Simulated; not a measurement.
# Bi2Te2Se: normal modes, part 2 of 4

Aim: for Bi2Te2Se, relax the cell and compute the harmonic modes.

DFT PBE, scalar-relativistic, plane waves, PAW.

## 3. Full relaxation

Contents of input.yaml:

```yaml
crystal:
  lattice:
    - [2.1609687617, 1.2476358963, 10.5855712543]
    - [-2.1609687617, 1.2476358963, 10.5855712543]
    - [0.0, -2.4952717926, 10.5855712543]
  atoms:
    - { symbol: Bi, position: [0.60827876, 0.60827876, 0.60827876] }
    - { symbol: Bi, position: [0.39172124, 0.39172124, 0.39172124] }
    - { symbol: Te, position: [0.21959513, 0.21959513, 0.21959513] }
    - { symbol: Te, position: [0.78040487, 0.78040487, 0.78040487] }
    - { symbol: Se, position: [0.0, 0.0, 0.0] }
basis:
  ecutwfc: 420
kpoints:
  mp_grid: { grid: [9, 9, 9] }
hamiltonian:
  xc: pbe
scf:
  occupations: { method: gaussian, width: 0.02 }
output:
  forces: true
  stress: true
  eigenvalues: true
  write_density: true
  write_potential: true
  elf: true
  volumetric_format: npy
relax:
  adjacent_minimum: "off"
  f_tol: 0.005
  max_steps: 80
  cell: { stress_tol: 0.05 }
```

The run is started by

```sh
$ dft run input.yaml --threads 2 --pin off --max-ram 5120MiB --backend cpu --events-out ev --progress --plain --runs-dir out
```

Standard output:

```text
Warning: RAYON_NUM_THREADS=2 ignored (pool sized by the plan → 2); use --threads N
basis.fft_grid_basis auto: the FFT boxes are laid along the combinations [[1, -1, 0], [0, 1, 0], [0, -1, 1]] of the cell's own vectors, 4.322, 10.876 and 4.322 Å long. The dense box has 30×75×30 points. Along the cell's own vectors, as sized, it would have 75×75×75, 6.25 times as many. Of the 12 symmetry operations that the crystal satisfies within crystal.symmetry.tolerance (time reversal apart; of a slab, those that keep its plane) the dense box along the cell's own vectors carries 12, and the one as laid loses 8 of those. basis.fft_grid_basis: typed keeps the cell's own vectors: state it where this run's energies or levels are differenced outside the engine with another run's, or held beside a run that keeps those vectors. Those combinations have planes normal to reciprocal vector 3, as the cell's own vectors have. Each planar average written beside output.write_density, output.write_potential has a row for each plane of the box: 30. The volumetric files lie along those combinations, not along the cell's own vectors: a cube or XSF file states them, and fields.json those of NumPy files.
Engine: dft, aarch64-unknown-linux-gnu
Pseudopotentials: kind: paw
Pseudopotential: Bi, paw, valence charge 15, recommended cutoff 420 eV (normal), Bi.paw
Pseudopotential: Te, paw, valence charge 16, recommended cutoff 420 eV (normal), Te.paw
Pseudopotential: Se, paw, valence charge 16, recommended cutoff 420 eV (normal), Se.paw
Functional definition: PBE
  parameter kappa = 0.804
  parameter beta = 0.06672455060314922
  exchange = pbe_x(kappa = kappa, mu = beta*pi^2/3)
  correlation = pbe_c(beta = beta)
Crystal: 5 atoms, lattice volume = 171.239 Å³
Basis set: ecut = 420 eV, 3335 PW (Γ), FFT grids on a1−a2, a2, −a2+a3, exchange–correlation on 60×150×60 points (8 copies of the dense FFT grid, shifted against one another)
Bands: 47, of which v1, the nominal top of the filled ones, is band 39 counted from 1 (38 counted from 0)
Symmetry: 12 space group operations
Space group: R-3m (ITA 166), of the structure as read, at distance tolerance 5.6e-5 Å
k-points: 85 of 729
Non-local potential: Bi, projectors of the file, l = 0: 2, l = 1: 2, l = 2: 2, l = 3: 2
Non-local potential: Te, projectors of the file, l = 0: 2, l = 1: 2, l = 2: 2, l = 3: 2
Non-local potential: Se, projectors of the file, l = 0: 2, l = 1: 2, l = 2: 3, l = 3: 1
PAW form: soft (Blöchl's): semilocal exchange-correlation on the pseudo side does not see the compensation charge
PAW one-centre angular grid: Bi, 590 points (default); XC on 64 Gauss nodes
PAW one-centre angular grid: Te, 590 points (default); XC on 64 Gauss nodes
PAW one-centre angular grid: Se, 590 points (default); XC on 64 Gauss nodes
Initial density: superposition of atomic densities (neutral atoms: chi_scale 0, normalization atom), corrected by the library's trained network
Initial wavefunctions: pseudopotential atomic-orbital guess
Functional: x = pbe(κ = 0.804, μ = 0.2195149727645171), c = pbe(β = 0.06672455060314922)
SCF iter   1: F=—  HF=-44223.619277 eV  |F-HF|=—  |Δ(HF+E_count)|=         —  Δρ=1.06e-3  dr2=2.79e-3  ethr=1.77e-3  ⟨swp⟩=8.6  Hψ=17023  notcnv=0  defer=3
preconditioner: auto → Resta (q_TF=auto, 2.393 Å⁻¹)  ε∞=4.0  [insulator: Δε(μ)=0.467 eV  Ē_g=8.626 eV  σ=0.020 eV  W_gap=1.00  n_scr=44 (ndim 8)  ℏωp=15.0 eV  f_vac=0.050  D(μ)=0.00/eV (n_scr^D=0)  ε∞_Penn≈4.0]
SCF iter   2: F=—  HF=-44223.616634 eV  |F-HF|=—  |Δ(HF+E_count)|=   2.64e-3  Δρ=5.52e-4  dr2=4.17e-4  ethr=3.57e-6  ⟨swp⟩=3.0  Hψ=8921  notcnv=0  defer=123
SCF iter   3: F=—  HF=-44223.616903 eV  |F-HF|=—  |Δ(HF+E_count)|=   2.69e-4  Δρ=3.05e-4  dr2=1.60e-4  ethr=5.35e-7  ⟨swp⟩=2.4  Hψ=6608  notcnv=0  defer=123
SCF iter   4: F=—  HF=-44223.617096 eV  |F-HF|=—  |Δ(HF+E_count)|=   1.93e-4  Δρ=1.11e-4  dr2=9.25e-5  ethr=2.05e-7  ⟨swp⟩=2.9  Hψ=6917  notcnv=0  defer=123
SCF iter   5: F=—  HF=-44223.616957 eV  |F-HF|=—  |Δ(HF+E_count)|=   1.38e-4  Δρ=4.21e-5  dr2=6.55e-6  ethr=1.19e-7  ⟨swp⟩=1.8  Hψ=4366  notcnv=0  defer=123
SCF iter   6: F=—  HF=-44223.616962 eV  |F-HF|=—  |Δ(HF+E_count)|=   4.37e-6  Δρ=1.41e-5  dr2=4.07e-7  ethr=8.40e-9  ⟨swp⟩=2.0  Hψ=4923  notcnv=0  defer=123
SCF iter   7: F=-44223.616962 eV  HF=-44223.616962 eV  |F-HF|=1.68e-9  |Δ(HF+E_count)|=   6.19e-7  Δρ=3.12e-6  dr2=2.26e-8  ethr=1.28e-10  ⟨swp⟩=16.0  Hψ=35865  notcnv=0
SCF 1 converged in 7 iterations: F = -44223.616962 eV  dr2 = 2.26e-8
  Residual-converged pass: ⟨swp⟩=1.0  Hψ=4337  notcnv=0  max |occ|·‖R‖ = 7.0e-9 eV (tolerance 1.0e-8 eV)  dr2=2.26e-8  dr2_onsite=1.90e-8  max |Δocc| = 1.1e-70
relax step   1: F+E_penalty+E_count = -44223.61696216 eV  Δ(F+E_penalty+E_count) = +0.000e0 eV  max|allowed force component| = 1.338e-1 eV/Å  Δτ_max = 0.0000 Å  P = +0.891 GPa  Ω = 171.239 Å³  (7 SCF iters, dr2 threshold 1.00e-7 eV, accepted)
Crystal: 5 atoms, lattice volume = 175.021 Å³
Basis set: ecut = 420 eV, 3479 PW (Γ), FFT grids on a1−a2, a2, −a2+a3, exchange–correlation on 60×150×60 points (8 copies of the dense FFT grid, shifted against one another)
Initial density: handed on by an earlier stage of this run
Initial wavefunctions: those handed on with the density
iter 1 solved again at ethr=7.41e-6 eV; its pass at ethr=3.10e-3 eV (dr2=5.78e-3 eV) is discarded
SCF iter   1: F=—  HF=-44223.621092 eV  |F-HF|=—  |Δ(HF+E_count)|=         —  Δρ=1.22e-3  dr2=5.27e-3  ethr=7.41e-6  ⟨swp⟩=3.0  Hψ=22674  notcnv=0
preconditioner: auto → Resta (q_TF=auto, 2.384 Å⁻¹)  ε∞=4.1  [insulator: Δε(μ)=0.441 eV  Ē_g=8.501 eV  σ=0.020 eV  W_gap=1.00  n_scr=44 (ndim 8)  ℏωp=14.9 eV  f_vac=0.052  D(μ)=0.00/eV (n_scr^D=0)  ε∞_Penn≈4.1]
SCF iter   2: F=—  HF=-44223.620382 eV  |F-HF|=—  |Δ(HF+E_count)|=   7.10e-4  Δρ=7.51e-4  dr2=1.36e-3  ethr=6.76e-6  ⟨swp⟩=2.0  Hψ=4791  notcnv=0
SCF iter   3: F=—  HF=-44223.620316 eV  |F-HF|=—  |Δ(HF+E_count)|=   6.55e-5  Δρ=3.73e-4  dr2=4.81e-4  ethr=1.74e-6  ⟨swp⟩=1.9  Hψ=5225  notcnv=0
SCF iter   4: F=—  HF=-44223.620175 eV  |F-HF|=—  |Δ(HF+E_count)|=   1.42e-4  Δρ=1.08e-4  dr2=3.59e-5  ethr=6.17e-7  ⟨swp⟩=1.8  Hψ=4328  notcnv=0
SCF iter   5: F=—  HF=-44223.620185 eV  |F-HF|=—  |Δ(HF+E_count)|=   9.96e-6  Δρ=3.13e-5  dr2=1.97e-6  ethr=4.61e-8  ⟨swp⟩=2.0  Hψ=5185  notcnv=0
SCF iter   6: F=-44223.620187 eV  HF=-44223.620187 eV  |F-HF|=1.19e-7  |Δ(HF+E_count)|=   2.23e-6  Δρ=7.83e-6  dr2=1.50e-7  ethr=6.41e-10  ⟨swp⟩=13.3  Hψ=37919  notcnv=0
SCF 2 converged in 6 iterations: F = -44223.620187 eV  dr2 = 1.50e-7
  Residual-converged pass: ⟨swp⟩=1.0  Hψ=4338  notcnv=0  max |occ|·‖R‖ = 7.1e-9 eV (tolerance 1.0e-8 eV)  dr2=1.50e-7  dr2_onsite=6.16e-8  max |Δocc| = 3.3e-67
relax step   2: F+E_penalty+E_count = -44223.62018708 eV  Δ(F+E_penalty+E_count) = -3.225e-3 eV  max|allowed force component| = 1.178e-1 eV/Å  Δτ_max = 0.0373 Å  P = -0.556 GPa  Ω = 175.021 Å³  energy of the carried Pulay correction = -5.714e-4 eV  (6 SCF iters, dr2 threshold 5.00e-7 eV, accepted)
Crystal: 5 atoms, lattice volume = 174.911 Å³
iter 1 solved again at ethr=4.70e-6 eV; its pass at ethr=3.10e-3 eV (dr2=3.67e-3 eV) is discarded
SCF iter   1: F=—  HF=-44223.625196 eV  |F-HF|=—  |Δ(HF+E_count)|=         —  Δρ=1.29e-3  dr2=3.97e-3  ethr=4.70e-6  ⟨swp⟩=2.5  Hψ=17394  notcnv=0
preconditioner: auto → Resta (q_TF=auto, 2.385 Å⁻¹)  ε∞=4.0  [insulator: Δε(μ)=0.462 eV  Ē_g=8.546 eV  σ=0.020 eV  W_gap=1.00  n_scr=44 (ndim 8)  ℏωp=14.9 eV  f_vac=0.059  D(μ)=0.00/eV (n_scr^D=0)  ε∞_Penn≈4.0]
SCF iter   2: F=—  HF=-44223.624899 eV  |F-HF|=—  |Δ(HF+E_count)|=   2.97e-4  Δρ=6.54e-4  dr2=8.95e-4  ethr=4.70e-6  ⟨swp⟩=1.9  Hψ=4328  notcnv=0
SCF iter   3: F=—  HF=-44223.624877 eV  |F-HF|=—  |Δ(HF+E_count)|=   2.17e-5  Δρ=3.94e-4  dr2=3.81e-4  ethr=1.15e-6  ⟨swp⟩=1.4  Hψ=4212  notcnv=0
SCF iter   4: F=—  HF=-44223.624741 eV  |F-HF|=—  |Δ(HF+E_count)|=   1.36e-4  Δρ=6.26e-5  dr2=1.08e-5  ethr=4.88e-7  ⟨swp⟩=2.2  Hψ=5230  notcnv=0
SCF iter   5: F=—  HF=-44223.624744 eV  |F-HF|=—  |Δ(HF+E_count)|=   3.18e-6  Δρ=2.76e-5  dr2=1.38e-6  ethr=1.38e-8  ⟨swp⟩=2.0  Hψ=7310  notcnv=0
SCF iter   6: F=-44223.624744 eV  HF=-44223.624744 eV  |F-HF|=2.20e-7  |Δ(HF+E_count)|=   4.60e-7  Δρ=1.09e-5  dr2=1.88e-7  ethr=6.41e-10  ⟨swp⟩=12.6  Hψ=39615  notcnv=0
SCF 3 converged in 6 iterations: F = -44223.624744 eV  dr2 = 1.88e-7
relax step   3: F+E_penalty+E_count = -44223.62474444 eV  Δ(F+E_penalty+E_count) = -4.557e-3 eV  max|allowed force component| = 1.405e-2 eV/Å  Δτ_max = 0.0449 Å  P = -0.043 GPa  Ω = 174.911 Å³  energy of the carried Pulay correction = -5.550e-4 eV  (6 SCF iters, dr2 threshold 5.00e-7 eV, accepted)
Crystal: 5 atoms, lattice volume = 174.106 Å³
Basis set: ecut = 420 eV, 3443 PW (Γ), FFT grids on a1−a2, a2, −a2+a3, exchange–correlation on 60×150×60 points (8 copies of the dense FFT grid, shifted against one another)
iter 1 solved again at ethr=1.59e-6 eV; its pass at ethr=3.10e-3 eV (dr2=1.24e-3 eV) is discarded
SCF iter   1: F=—  HF=-44223.625471 eV  |F-HF|=—  |Δ(HF+E_count)|=         —  Δρ=4.37e-4  dr2=1.16e-3  ethr=1.59e-6  ⟨swp⟩=2.8  Hψ=18926  notcnv=0
preconditioner: auto → Resta (q_TF=auto, 2.387 Å⁻¹)  ε∞=4.0  [insulator: Δε(μ)=0.464 eV  Ē_g=8.551 eV  σ=0.020 eV  W_gap=1.00  n_scr=44 (ndim 8)  ℏωp=14.9 eV  f_vac=0.055  D(μ)=0.00/eV (n_scr^D=0)  ε∞_Penn≈4.0]
SCF iter   2: F=—  HF=-44223.625387 eV  |F-HF|=—  |Δ(HF+E_count)|=   8.48e-5  Δρ=2.11e-4  dr2=2.46e-4  ethr=1.48e-6  ⟨swp⟩=1.6  Hψ=4250  notcnv=0
SCF iter   3: F=—  HF=-44223.625361 eV  |F-HF|=—  |Δ(HF+E_count)|=   2.54e-5  Δρ=1.44e-4  dr2=3.18e-5  ethr=3.15e-7  ⟨swp⟩=1.3  Hψ=4144  notcnv=0
SCF iter   4: F=—  HF=-44223.625359 eV  |F-HF|=—  |Δ(HF+E_count)|=   2.03e-6  Δρ=3.11e-5  dr2=1.85e-6  ethr=4.08e-8  ⟨swp⟩=2.0  Hψ=7273  notcnv=0
SCF iter   5: F=—  HF=-44223.625229 eV  |F-HF|=—  |Δ(HF+E_count)|=   1.30e-4  Δρ=1.19e-5  dr2=2.46e-7  ethr=2.37e-9  ⟨swp⟩=2.0  Hψ=7310  notcnv=0
SCF iter   6: F=—  HF=-44223.625229 eV  |F-HF|=—  |Δ(HF+E_count)|=   1.11e-7  Δρ=3.63e-6  dr2=2.84e-8  ethr=3.15e-10  ⟨swp⟩=2.7  Hψ=6841  notcnv=0
SCF iter   7: F=-44223.625229 eV  HF=-44223.625229 eV  |F-HF|=2.62e-9  |Δ(HF+E_count)|=   2.14e-8  Δρ=1.30e-6  dr2=3.43e-9  ethr=3.25e-11  ⟨swp⟩=9.4  Hψ=24950  notcnv=0
SCF 4 converged in 7 iterations: F = -44223.625229 eV  dr2 = 3.43e-9
relax step   4: F+E_penalty+E_count = -44223.62522930 eV  Δ(F+E_penalty+E_count) = -4.849e-4 eV  max|allowed force component| = 2.474e-3 eV/Å  Δτ_max = 0.0133 Å  P = +0.021 GPa  Ω = 174.106 Å³  energy of the carried Pulay correction = -4.343e-4 eV  (7 SCF iters, dr2 threshold 2.53e-8 eV, accepted)
Initial wavefunctions: pseudopotential atomic-orbital guess (no wavefunctions were taken with the density)
iter 1 solved again at ethr=3.27e-7 eV; its pass at ethr=3.10e-3 eV (dr2=2.55e-4 eV) is discarded
SCF iter   1: F=—  HF=-44223.623027 eV  |F-HF|=—  |Δ(HF+E_count)|=         —  Δρ=2.34e-4  dr2=2.36e-6  ethr=3.27e-7  ⟨swp⟩=3.9  Hψ=28074  notcnv=0
preconditioner: auto → Resta (q_TF=auto, 2.387 Å⁻¹)  ε∞=4.0  [insulator: Δε(μ)=0.464 eV  Ē_g=8.552 eV  σ=0.020 eV  W_gap=1.00  n_scr=44 (ndim 8)  ℏωp=14.9 eV  f_vac=0.056  D(μ)=0.00/eV (n_scr^D=0)  ε∞_Penn≈4.0]
SCF iter   2: F=—  HF=-44223.625024 eV  |F-HF|=—  |Δ(HF+E_count)|=   2.00e-3  Δρ=1.18e-4  dr2=6.23e-7  ethr=3.02e-9  ⟨swp⟩=2.4  Hψ=7282  notcnv=0
SCF iter   3: F=—  HF=-44223.625652 eV  |F-HF|=—  |Δ(HF+E_count)|=   6.28e-4  Δρ=1.76e-5  dr2=5.33e-7  ethr=7.98e-10  ⟨swp⟩=2.0  Hψ=5076  notcnv=0
SCF iter   4: F=—  HF=-44223.625664 eV  |F-HF|=—  |Δ(HF+E_count)|=   1.15e-5  Δρ=4.94e-6  dr2=7.82e-9  ethr=6.83e-10  ⟨swp⟩=1.4  Hψ=4081  notcnv=0
SCF iter   5: F=—  HF=-44223.625665 eV  |F-HF|=—  |Δ(HF+E_count)|=   1.06e-6  Δρ=5.68e-7  dr2=9.73e-10  ethr=1.00e-11  ⟨swp⟩=2.0  Hψ=7310  notcnv=0
SCF iter   6: F=—  HF=-44223.625665 eV  |F-HF|=—  |Δ(HF+E_count)|=   2.85e-9  Δρ=2.83e-7  dr2=3.97e-10  ethr=1.25e-12  ⟨swp⟩=2.0  Hψ=7310  notcnv=0
SCF iter   7: F=—  HF=-44223.625665 eV  |F-HF|=—  |Δ(HF+E_count)|=  4.29e-10  Δρ=1.06e-7  dr2=6.43e-11  ethr=1.00e-12  ⟨swp⟩=2.0  Hψ=4734  notcnv=0
SCF iter   8: F=-44223.625665 eV  HF=-44223.625665 eV  |F-HF|=7.28e-12  |Δ(HF+E_count)|=  8.73e-11  Δρ=3.53e-8  dr2=3.03e-12  ethr=1.00e-12  ⟨swp⟩=7.0  Hψ=17920  notcnv=0
SCF 5 converged in 8 iterations: F = -44223.625665 eV  dr2 = 3.03e-12
relax step   5: F+E_penalty+E_count = -44223.62566476 eV  Δ(F+E_penalty+E_count) = -4.355e-4 eV  max|allowed force component| = 2.450e-3 eV/Å  Δτ_max = 0.0000 Å  P = +0.020 GPa  Ω = 174.106 Å³  stress off target by 2.15e-2 GPa  SCF on the basis re-selected at this cell (its energy is not comparable with the rows above)  (8 SCF iters)
basis re-selected at this cell: Δ(F+E_penalty+E_count) = -4.355e-4 eV, ΔP = -0.001 GPa vs the last step (what re-selecting the basis moved, of the pressure what is left beyond the Pulay correction that the steps carried, after the strain that the cell walked since its last selection, with what the two solves' SCF thresholds leave and, on support functions, any second-order correction that the steps lacked; it is no measure of the basis error at this ecutwfc). This SCF's stress stands 2.15e-2 GPa from its target on what of the cell is left free (relax.cell.stress_tol is 5.00e-2 GPa) and its largest allowed force component is 2.45e-3 eV/Å (relax.f_tol is 5.00e-3 eV/Å): within both
SCF converged after 8 iterations
Free energy (F): -44223.625665 eV
Harris-Foulkes:  -44223.625665 eV  (|F-HF|=7.28e-12)
Internal energy: -44223.625665 eV  (E = F + TS)
E sigma→0 (E₀):  -44223.625665 eV
Fermi energy:    7.964069 eV
--- Per-component energies (eV) ---
  E_band       = -1191.383032
  E_kinetic    = 1079.442258
  E_local      = -9082.902545  (includes V_loc(G=0)·N_el)
  E_nonlocal   = -93.473153
  E_hartree    = 4306.254450
  E_xc         = -655.245789
  E_vxc        = -594.261803  (∫ρ·V_xc dr)
  E_paw        = -32561.391996  (= ΣΔE_a)
  E_vpaw       = -1112.694912  (= ΣTr[D̂ρ^β])
  E_aug_tail   = -0.001810  (compensation charges beyond the density's cutoff)
  E_ewald      = -7216.307081
  E_smearing   = -0.000000  (= −TS)
  E_closure    = -0.000000  (closes the sum)
  Σ components = -44223.625665   (vs F -44223.625665, Δ=0.00e0)
--- Forces (eV/Å), atoms counted from 1 ---
  atom   1  Bi     0.00000000    -0.00000000     0.00244977
  atom   2  Bi    -0.00000000     0.00000000    -0.00244977
  atom   3  Te     0.00000000    -0.00000000    -0.00147499
  atom   4  Te    -0.00000000     0.00000000     0.00147499
  atom   5  Se    -0.00000000     0.00000000    -0.00000000
  max |Σ_I F_I| component: 2.17e-19 eV/Å
--- Stress (GPa, compression-positive) ---
        0.021452       0.000000       0.000000
        0.000000       0.021452       0.000000
        0.000000       0.000000       0.018083
  P = ⅓ Tr σ = 0.0203 GPa (0.203 kbar)
--- Band table (eV; the first three rows and the last of 85) ---
  k-point 0: bands = ["-39.2379", "-39.2350", "-39.2350", "-39.2218", "-39.2218", "-28.4532", "-28.4532", "-28.4530", "-28.4530", "-28.4456", "-28.4456", "-28.4451", "-28.4451", "-28.4417", "-28.4415", "-15.1061", "-15.1061", "-15.1043", "-15.1043", "-15.0975", "-15.0959", "-15.0936", "-15.0936", "-15.0901", "-15.0901", "-5.6412", "-4.4928", "-3.6799", "-0.8905", "-0.4883", "5.9666", "6.0720", "6.0720", "6.0908", "6.7424", "6.7424", "7.1352", "7.1352", "7.7323", "8.1958", "9.1269", "9.1269", "9.9287", "10.2723", "10.2723", "13.6425", "14.2486"]
  k-point 1: bands = ["-39.2379", "-39.2350", "-39.2350", "-39.2218", "-39.2218", "-28.4532", "-28.4531", "-28.4530", "-28.4528", "-28.4456", "-28.4456", "-28.4452", "-28.4451", "-28.4416", "-28.4414", "-15.1069", "-15.1049", "-15.1044", "-15.1026", "-15.0967", "-15.0955", "-15.0940", "-15.0939", "-15.0910", "-15.0901", "-5.5473", "-4.3948", "-3.6229", "-0.9489", "-0.6086", "5.2977", "5.5411", "5.8150", "6.1228", "6.6944", "6.7132", "6.9788", "7.0125", "7.3822", "8.9250", "9.4361", "9.5471", "9.9361", "10.3352", "10.4590", "13.3287", "13.7017"]
  k-point 2: bands = ["-39.2379", "-39.2350", "-39.2350", "-39.2218", "-39.2217", "-28.4532", "-28.4530", "-28.4527", "-28.4525", "-28.4457", "-28.4457", "-28.4453", "-28.4450", "-28.4413", "-28.4412", "-15.1096", "-15.1067", "-15.1004", "-15.0986", "-15.0979", "-15.0950", "-15.0944", "-15.0925", "-15.0911", "-15.0899", "-5.2775", "-4.1134", "-3.4722", "-1.1950", "-0.9155", "4.4024", "4.9934", "5.2246", "5.3765", "6.2671", "6.5114", "6.8603", "7.0190", "7.3706", "8.9707", "9.8005", "9.9259", "10.3609", "10.6520", "11.3655", "12.5105", "13.7941"]
  k-point 84: bands = ["-39.2379", "-39.2350", "-39.2350", "-39.2218", "-39.2218", "-28.4532", "-28.4531", "-28.4530", "-28.4528", "-28.4456", "-28.4456", "-28.4452", "-28.4451", "-28.4416", "-28.4414", "-15.1069", "-15.1049", "-15.1044", "-15.1026", "-15.0966", "-15.0955", "-15.0940", "-15.0939", "-15.0910", "-15.0901", "-5.5348", "-4.4780", "-3.4964", "-1.2358", "-0.3643", "5.3429", "5.6201", "5.8319", "6.0036", "6.3277", "6.5798", "7.1374", "7.3595", "7.5141", "8.7945", "9.2727", "9.3676", "10.1130", "10.3710", "10.5911", "13.3614", "13.7788"]
--- Relaxed structure (4 steps of the walk, 4 accepted, 1 SCFs on fresh bases) ---
  F+E_penalty+E_count = -44223.62566476 eV   max|allowed force component| = 2.450e-3 eV/Å   (the final SCF, on the basis selected at the relaxed cell)
  cell:  # Å, volume = 174.1064 Å³
    - [2.175342765309537, 1.255934731131166, 10.621079139574551]
    - [-2.175342765309537, 1.255934731131166, 10.621079139574551]
    - [2.8847163844582146e-34, -2.511869462262332, 10.621079139574551]
  atoms:
    - { symbol: Bi, position: [0.6081445564667298, 0.6081445564667298, 0.6081445564667298] }
    - { symbol: Bi, position: [0.3918554435332701, 0.3918554435332701, 0.3918554435332701] }
    - { symbol: Te, position: [0.21941605760506055, 0.21941605760506055, 0.21941605760506055] }
    - { symbol: Te, position: [0.7805839423949392, 0.7805839423949392, 0.7805839423949392] }
    - { symbol: Se, position: [-1.2017589967408726e-19, -1.2017589967408726e-19, -1.201758996740871e-19] }
```

It took 2.1 min on 2 threads of Arm Neoverse V2, shared host; peak memory 0.88 GiB.

Relaxation path:

```
step  energy from step 1 (eV/cell)  largest force component (eV/Å)  pressure (GPa)  volume (Å³)
   1                        0.0000                          0.1338            0.89       171.24
   2                       -0.0032                          0.1178           -0.56       175.02
   3                       -0.0078                          0.0140           -0.04       174.91
   4                       -0.0083                          0.0025            0.02       174.11
   5                       -0.0087                          0.0024            0.02       174.11
```

Step 1 is the start. Step 5 repeats the geometry before it on a plane-wave basis chosen anew for that cell, so its energy need not be comparable with the rows above.

Lengths and angles in the start's conventional setting:

|  | before | after | change |
| --- | --- | --- | --- |
| a (Å) | 4.322 | 4.351 | +0.7 % |
| b (Å) | 4.322 | 4.351 | +0.7 % |
| c (Å) | 31.757 | 31.863 | +0.3 % |
| volume (Å³/atom) | 34.25 | 34.82 | +1.7 % |
| shortest distance (Å) | 3.052 | 3.070 | +0.6 % |
| space group (0.01 Å) | R-3m | R-3m | same |

Forces and stress were held to the start's 12 operations: a distortion of lower symmetry was not tested.

Axes a, b and c in the maps are those of this run's conventional cell (a, b, c = 4.351, 4.351, 31.863 Å).

Density in a lattice plane of the grid's cell (edges 4.35 and 31.86 Å, at 0.000 of the third edge), which holds Bi and Te and Se.

Ten even steps from '0' (0.01 e/Å³) to '9' (45.31 e/Å³):
```
000000
000000
000000
000000
000000
000000
000000
100000
000000
000000
000000
100000
000000
000000
000000
000000
000000
000000
000000
900000
```
Columns run along the first of these edges and rows up along the second, over one cell in 6 and 20 even steps from the bottom left corner. Atoms in the plane (fractional): Bi at (0.00, 0.61), Bi at (0.00, 0.39), Te at (0.00, 0.22), Te at (0.00, 0.78), Se at (0.00, 0.00).

ELF in the same plane.

Ten even steps from ' ' (0.01) to '@' (0.76):
```
==::--==--::
  ..##%%##..
    --**--  
--####  ####
++##==--==##
    ::--::  
++--==%%==--
  ++--::--++
..::%%%%%%::
            
..::%%%%%%::
  ++--::--++
++--==%%==--
    ::--::  
++##==--==##
--####  ####
    --**--  
  ..##%%##..
==::--==--::
..@@**  **@@
```
Columns run along the first of these edges and rows up along the second, over one cell in 6 and 20 even steps from the bottom left corner. Atoms in the plane (fractional): Bi at (0.00, 0.61), Bi at (0.00, 0.39), Te at (0.00, 0.22), Te at (0.00, 0.78), Se at (0.00, 0.00).

Both are smooth fields of the valence electrons: close to the nuclei they are not physical.

The highest ELF values outside the cores: 0.80 in the shell around Se, 0.9 Å from Se; 0.77 beside Te, off the lines to its neighbours, 1.4 Å from Te; 0.68 on the Te–Bi line, 1.3 Å from Te.

(Part 2 of 4 ends here.)
